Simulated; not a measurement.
# FePt3 (Pm-3m): energies of spin spirals, part 2 of 2

Does FePt3 (Pm-3m) lower its energy by twisting its moments into a spiral?

DFT PBE, scalar-relativistic, plane waves, PAW.

## 6. Flat spin spiral, q = 0.5 X

input.yaml

```yaml
crystal:
  lattice:
    - [3.8639991841, 0.0, 0.0]
    - [0.0, 3.8639991841, 0.0]
    - [0.0, 0.0, 3.8639991841]
  atoms:
    - { symbol: Fe, position: [0.0, 0.0, 0.0], spin: 3.59, spin_axis: [1.0, 0.0, 0.0] }
    - { symbol: Pt, position: [0.0, 0.5, 0.5] }
    - { symbol: Pt, position: [0.5, 0.0, 0.5] }
    - { symbol: Pt, position: [0.5, 0.5, 0.0] }
basis:
  ecutwfc: 420
  ecutrho_ratio: 4
kpoints:
  mp_grid: { grid: [10, 10, 10] }
hamiltonian:
  xc: pbe
scf:
  occupations: { method: gaussian, width: 0.05 }
output:
  forces: true
  stress: false
  eigenvalues: true
  populations: true
magnetization:
  noncollinear: true
  spin_orbit: false
  spin_spiral: { q: [0.0, 0.25, 0.0] }
```

Launch:

```sh
$ dft run input.yaml --threads 4 --pin off --max-ram 9216MiB --backend cpu --events-out ev --progress --plain --runs-dir out
```

What it wrote (excerpt; [...] marks lines left out):

```text
Warning: RAYON_NUM_THREADS=4 ignored (pool sized by the plan → 4); use --threads N
[...]
Pseudopotentials: kind: paw
Pseudopotential: Fe, paw, valence charge 16, recommended cutoff 420 eV (normal), Fe.paw
Pseudopotential: Pt, paw, valence charge 18, recommended cutoff 420 eV (normal), Pt.paw
Functional definition: PBE
[...]
Crystal: 4 atoms, lattice volume = 57.691 Å³
Basis set: ecut = 420 eV, 1141 PW (Γ), exchange–correlation on 54×54×54 points (8 copies of the dense FFT grid, shifted against one another)
Bands: 84, of which v1, the nominal top of the filled ones, is band 70 counted from 1 (69 counted from 0)
Symmetry: 8 space group operations
k-points: 126 of 1000
Spin spiral: q = (0, 0.25, 0) of the reciprocal vectors; moments are told in the frame that turns with it, a site's in that at the site
[...]
Starting moments: Σ|m| = 3.59 μB on 1 of 4 sites
[...]
Absolute magnetization: 4.2120 μB (∫|m|, with the PAW one-centre terms)
  site 0: m = (+3.2841, -0.0000, +0.0000) μB, |m| = 3.2841 μB  (R = 1.13 Å)
  site 1: m = (+0.2497, +0.0000, +0.0000) μB, |m| = 0.2497 μB  (R = 1.13 Å)
  site 2: m = (+0.2841, -0.0000, +0.0000) μB, |m| = 0.2841 μB  (R = 1.13 Å)
  site 3: m = (+0.2497, +0.0000, +0.0000) μB, |m| = 0.2497 μB  (R = 1.13 Å)
Free energy (F): -42050.261179 eV
[...]
E sigma→0 (E₀):  -42050.258549 eV
Entropy (-TS):   -0.005259 eV (-1.315 meV/atom)
Fermi energy:    22.286817 eV
[...]
--- Forces (eV/Å), atoms counted from 1 ---
  atom   1  Fe     0.00000000    -0.00000002     0.00000000
  atom   2  Pt     0.00000000     0.00000002     0.00000000
  atom   3  Pt     0.00000000    -0.00000002     0.00000000
  atom   4  Pt     0.00000000     0.00000002     0.00000000
[...]
--- Band table (eV; the first three rows and the last of 126) ---
[...]
--- Löwdin populations: 4 sites ---
  site symbol       q [e]
     0     Fe     15.4399
     1     Pt     17.9547
     2     Pt     17.9516
     3     Pt     17.9547
  spilling = 0.009988 (of n_electrons = 70.000000)
```

It took 44 s on 4 threads of Intel Xeon 6975P-C (Granite Rapids), shared host; peak memory 1.3 GiB.

In short: no gap, moments in the atoms' spheres Fe 3.28; Pt 0.25, 0.28 μB.

## 7. Flat spin spiral, q = 0.5 M

input.yaml, as its differences from that of step 6:

```diff
@@ -27,2 +27,2 @@
   spin_orbit: false
-  spin_spiral: { q: [0.0, 0.25, 0.0] }
+  spin_spiral: { q: [0.25, 0.25, 0.0] }
```

Launch:

```sh
$ dft run input.yaml --threads 4 --pin off --max-ram 9216MiB --backend cpu --events-out ev --progress --plain --runs-dir out
```

What it wrote (excerpt; [...] marks lines left out):

```text
Warning: RAYON_NUM_THREADS=4 ignored (pool sized by the plan → 4); use --threads N
[...]
[... 4 set-up lines as earlier in the session ...]
[...]
Crystal: 4 atoms, lattice volume = 57.691 Å³
Basis set: ecut = 420 eV, 1141 PW (Γ), exchange–correlation on 54×54×54 points (8 copies of the dense FFT grid, shifted against one another)
Bands: 84, of which v1, the nominal top of the filled ones, is band 70 counted from 1 (69 counted from 0)
[... 1 set-up line as earlier in the session ...]
k-points: 186 of 1000
Spin spiral: q = (0.25, 0.25, 0) of the reciprocal vectors; moments are told in the frame that turns with it, a site's in that at the site
[...]
Starting moments: Σ|m| = 3.59 μB on 1 of 4 sites
[...]
Absolute magnetization: 3.9932 μB (∫|m|, with the PAW one-centre terms)
  site 0: m = (+3.2937, +0.0000, +0.0000) μB, |m| = 3.2937 μB  (R = 1.13 Å)
  site 1: m = (+0.1863, +0.0000, +0.0000) μB, |m| = 0.1863 μB  (R = 1.13 Å)
  site 2: m = (+0.1863, +0.0000, +0.0000) μB, |m| = 0.1863 μB  (R = 1.13 Å)
  site 3: m = (+0.1688, +0.0000, +0.0000) μB, |m| = 0.1688 μB  (R = 1.13 Å)
Free energy (F): -42050.297855 eV
[...]
E sigma→0 (E₀):  -42050.295893 eV
Entropy (-TS):   -0.003924 eV (-0.981 meV/atom)
Fermi energy:    22.262698 eV
[...]
--- Forces (eV/Å), atoms counted from 1 ---
  atom   1  Fe    -0.00000000    -0.00000000     0.00000000
  atom   2  Pt    -0.00000000     0.00000000     0.00000000
  atom   3  Pt     0.00000000    -0.00000000     0.00000000
  atom   4  Pt     0.00000000     0.00000000     0.00000000
[...]
--- Band table (eV; the first three rows and the last of 186) ---
[...]
--- Löwdin populations: 4 sites ---
  site symbol       q [e]
     0     Fe     15.4472
     1     Pt     17.9524
     2     Pt     17.9524
     3     Pt     17.9475
  spilling = 0.010009 (of n_electrons = 70.000000)
```

It took 78 s on 4 threads of Intel Xeon 6975P-C (Granite Rapids), shared host; peak memory 1.7 GiB.

This gives: metallic, moments in the atoms' spheres Fe 3.29; Pt 0.19, 0.17 μB.

## 8. Flat spin spiral, q = 0.5 R

input.yaml, as its differences from that of step 7:

```diff
@@ -27,2 +27,2 @@
   spin_orbit: false
-  spin_spiral: { q: [0.25, 0.25, 0.0] }
+  spin_spiral: { q: [0.25, 0.25, 0.25] }
```

Launch:

```sh
$ dft run input.yaml --threads 4 --pin off --max-ram 9216MiB --backend cpu --events-out ev --progress --plain --runs-dir out
```

What it wrote (excerpt; [...] marks lines left out):

```text
Warning: RAYON_NUM_THREADS=4 ignored (pool sized by the plan → 4); use --threads N
[...]
[... 4 set-up lines as earlier in the session ...]
[...]
Crystal: 4 atoms, lattice volume = 57.691 Å³
Basis set: ecut = 420 eV, 1141 PW (Γ), exchange–correlation on 54×54×54 points (8 copies of the dense FFT grid, shifted against one another)
Bands: 84, of which v1, the nominal top of the filled ones, is band 70 counted from 1 (69 counted from 0)
[... 1 set-up line as earlier in the session ...]
k-points: 116 of 1000
Spin spiral: q = (0.25, 0.25, 0.25) of the reciprocal vectors; moments are told in the frame that turns with it, a site's in that at the site
[...]
Starting moments: Σ|m| = 3.59 μB on 1 of 4 sites
[...]
Absolute magnetization: 3.7870 μB (∫|m|, with the PAW one-centre terms)
  site 0: m = (+3.2792, +0.0000, +0.0000) μB, |m| = 3.2792 μB  (R = 1.13 Å)
  site 1: m = (+0.1148, +0.0000, +0.0000) μB, |m| = 0.1148 μB  (R = 1.13 Å)
  site 2: m = (+0.1148, +0.0000, +0.0000) μB, |m| = 0.1148 μB  (R = 1.13 Å)
  site 3: m = (+0.1148, +0.0000, +0.0000) μB, |m| = 0.1148 μB  (R = 1.13 Å)
Free energy (F): -42050.316810 eV
[...]
E sigma→0 (E₀):  -42050.314946 eV
Entropy (-TS):   -0.003728 eV (-0.932 meV/atom)
Fermi energy:    22.265097 eV
[...]
--- Forces (eV/Å), atoms counted from 1 ---
  atom   1  Fe     0.00000000     0.00000000     0.00000000
  atom   2  Pt    -0.00000000     0.00000000     0.00000000
  atom   3  Pt     0.00000000    -0.00000000     0.00000000
  atom   4  Pt     0.00000000     0.00000000    -0.00000000
[...]
--- Band table (eV; the first three rows and the last of 116) ---
[...]
--- Löwdin populations: 4 sites ---
  site symbol       q [e]
     0     Fe     15.4488
     1     Pt     17.9515
     2     Pt     17.9515
     3     Pt     17.9515
  spilling = 0.009954 (of n_electrons = 70.000000)
```

Wall time 56 s (4 threads of Intel Xeon 6975P-C (Granite Rapids), shared host); peak memory 1.3 GiB.

Result: a metal on this mesh, moments in the atoms' spheres Fe 3.28; Pt 0.11 μB.

## 9. Flat spin spiral, q = 0.25 X

input.yaml, as its differences from that of step 8:

```diff
@@ -27,2 +27,2 @@
   spin_orbit: false
-  spin_spiral: { q: [0.25, 0.25, 0.25] }
+  spin_spiral: { q: [0.0, 0.125, 0.0] }
```

Launch:

```sh
$ dft run input.yaml --threads 4 --pin off --max-ram 9216MiB --backend cpu --events-out ev --progress --plain --runs-dir out
```

What it wrote (excerpt; [...] marks lines left out):

```text
Warning: RAYON_NUM_THREADS=4 ignored (pool sized by the plan → 4); use --threads N
[...]
[... 4 set-up lines as earlier in the session ...]
[...]
Crystal: 4 atoms, lattice volume = 57.691 Å³
Basis set: ecut = 420 eV, 1141 PW (Γ), exchange–correlation on 54×54×54 points (8 copies of the dense FFT grid, shifted against one another)
Bands: 84, of which v1, the nominal top of the filled ones, is band 70 counted from 1 (69 counted from 0)
[... 1 set-up line as earlier in the session ...]
k-points: 126 of 1000
Spin spiral: q = (0, 0.125, 0) of the reciprocal vectors; moments are told in the frame that turns with it, a site's in that at the site
[...]
Starting moments: Σ|m| = 3.59 μB on 1 of 4 sites
[...]
Absolute magnetization: 4.3772 μB (∫|m|, with the PAW one-centre terms)
  site 0: m = (+3.2436, +0.0000, +0.0000) μB, |m| = 3.2436 μB  (R = 1.13 Å)
  site 1: m = (+0.3282, +0.0000, +0.0000) μB, |m| = 0.3282 μB  (R = 1.13 Å)
  site 2: m = (+0.3400, +0.0000, +0.0000) μB, |m| = 0.3400 μB  (R = 1.13 Å)
  site 3: m = (+0.3282, +0.0000, +0.0000) μB, |m| = 0.3282 μB  (R = 1.13 Å)
Free energy (F): -42050.254749 eV
[...]
E sigma→0 (E₀):  -42050.251705 eV
Entropy (-TS):   -0.006089 eV (-1.522 meV/atom)
Fermi energy:    22.337485 eV
[...]
--- Forces (eV/Å), atoms counted from 1 ---
  atom   1  Fe     0.00000000    -0.00000000     0.00000000
  atom   2  Pt     0.00000000     0.00000000     0.00000000
  atom   3  Pt     0.00000000    -0.00000000     0.00000000
  atom   4  Pt     0.00000000     0.00000000     0.00000000
[...]
--- Band table (eV; the first three rows and the last of 126) ---
[...]
--- Löwdin populations: 4 sites ---
  site symbol       q [e]
     0     Fe     15.4332
     1     Pt     17.9578
     2     Pt     17.9576
     3     Pt     17.9578
  spilling = 0.009909 (of n_electrons = 70.000000)
```

It took 48 s on 4 threads of Intel Xeon 6975P-C (Granite Rapids), shared host; peak memory 1.3 GiB.

This gives: a metal on this mesh, moments in the atoms' spheres Fe 3.24; Pt 0.33, 0.34 μB.

## 10. Flat spin spiral, q = 0.75 X

input.yaml, as its differences from that of step 9:

```diff
@@ -27,2 +27,2 @@
   spin_orbit: false
-  spin_spiral: { q: [0.0, 0.125, 0.0] }
+  spin_spiral: { q: [0.0, 0.375, 0.0] }
```

Launch:

```sh
$ dft run input.yaml --threads 4 --pin off --max-ram 9216MiB --backend cpu --events-out ev --progress --plain --runs-dir out
```

What it wrote (excerpt; [...] marks lines left out):

```text
Warning: RAYON_NUM_THREADS=4 ignored (pool sized by the plan → 4); use --threads N
[...]
[... 4 set-up lines as earlier in the session ...]
[...]
Crystal: 4 atoms, lattice volume = 57.691 Å³
Basis set: ecut = 420 eV, 1141 PW (Γ), exchange–correlation on 54×54×54 points (8 copies of the dense FFT grid, shifted against one another)
Bands: 84, of which v1, the nominal top of the filled ones, is band 70 counted from 1 (69 counted from 0)
[... 1 set-up line as earlier in the session ...]
k-points: 126 of 1000
Spin spiral: q = (0, 0.375, 0) of the reciprocal vectors; moments are told in the frame that turns with it, a site's in that at the site
[...]
Starting moments: Σ|m| = 3.59 μB on 1 of 4 sites
[...]
Absolute magnetization: 3.8738 μB (∫|m|, with the PAW one-centre terms)
  site 0: m = (+3.3033, +0.0000, +0.0000) μB, |m| = 3.3033 μB  (R = 1.13 Å)
  site 1: m = (+0.1152, -0.0000, +0.0000) μB, |m| = 0.1152 μB  (R = 1.13 Å)
  site 2: m = (+0.1820, -0.0000, +0.0000) μB, |m| = 0.1820 μB  (R = 1.13 Å)
  site 3: m = (+0.1152, -0.0000, +0.0000) μB, |m| = 0.1152 μB  (R = 1.13 Å)
Free energy (F): -42050.300058 eV
[...]
E sigma→0 (E₀):  -42050.297676 eV
Entropy (-TS):   -0.004764 eV (-1.191 meV/atom)
Fermi energy:    22.223113 eV
[...]
--- Forces (eV/Å), atoms counted from 1 ---
  atom   1  Fe     0.00000000     0.00000001     0.00000000
  atom   2  Pt     0.00000000    -0.00000000     0.00000000
  atom   3  Pt    -0.00000000     0.00000000     0.00000000
  atom   4  Pt    -0.00000000    -0.00000000     0.00000000
[...]
--- Band table (eV; the first three rows and the last of 126) ---
[...]
--- Löwdin populations: 4 sites ---
  site symbol       q [e]
     0     Fe     15.4505
     1     Pt     17.9478
     2     Pt     17.9530
     3     Pt     17.9478
  spilling = 0.010014 (of n_electrons = 70.000000)
```

Run time: 61 s. Hardware: 4 threads of Intel Xeon 6975P-C (Granite Rapids), shared host; peak memory 1.3 GiB.

Result: no gap, moments in the atoms' spheres Fe 3.30; Pt 0.12, 0.18 μB.

## 11. All runs side by side

The summary covers parts 1 to 2.

Energies count from the first row and have the smearing extrapolated to zero.

| wave vector | energy (meV/cell) | largest spin moment (μB) | gap on the mesh (eV) | time |
| --- | --- | --- | --- | --- |
| Γ | 0.0 | 3.26 | under the smearing | 18 s |
| X | -67.3 | 3.29 | under the smearing | 50 s |
| M | -86.9 | 3.27 | under the smearing | 87 s |
| R | 25.7 | 3.33 | under the smearing | 48 s |
| 0.5 of the way to X | 0.5 | 3.28 | under the smearing | 44 s |
| 0.5 of the way to M | -36.8 | 3.29 | under the smearing | 78 s |
| 0.5 of the way to R | -55.9 | 3.28 | under the smearing | 56 s |
| 0.25 of the way to X | 7.4 | 3.24 | under the smearing | 48 s |
| 0.75 of the way to X | -38.6 | 3.30 | under the smearing | 61 s |

The lowest is «M», 19.6 meV/cell under the next and 112.6 under the highest. A spiral or antiferromagnetic wave lies under the ferromagnet. Spin–orbit coupling is left out, though the cell holds Pt; in elements this heavy it can shift levels and gaps by tenths of an eV.
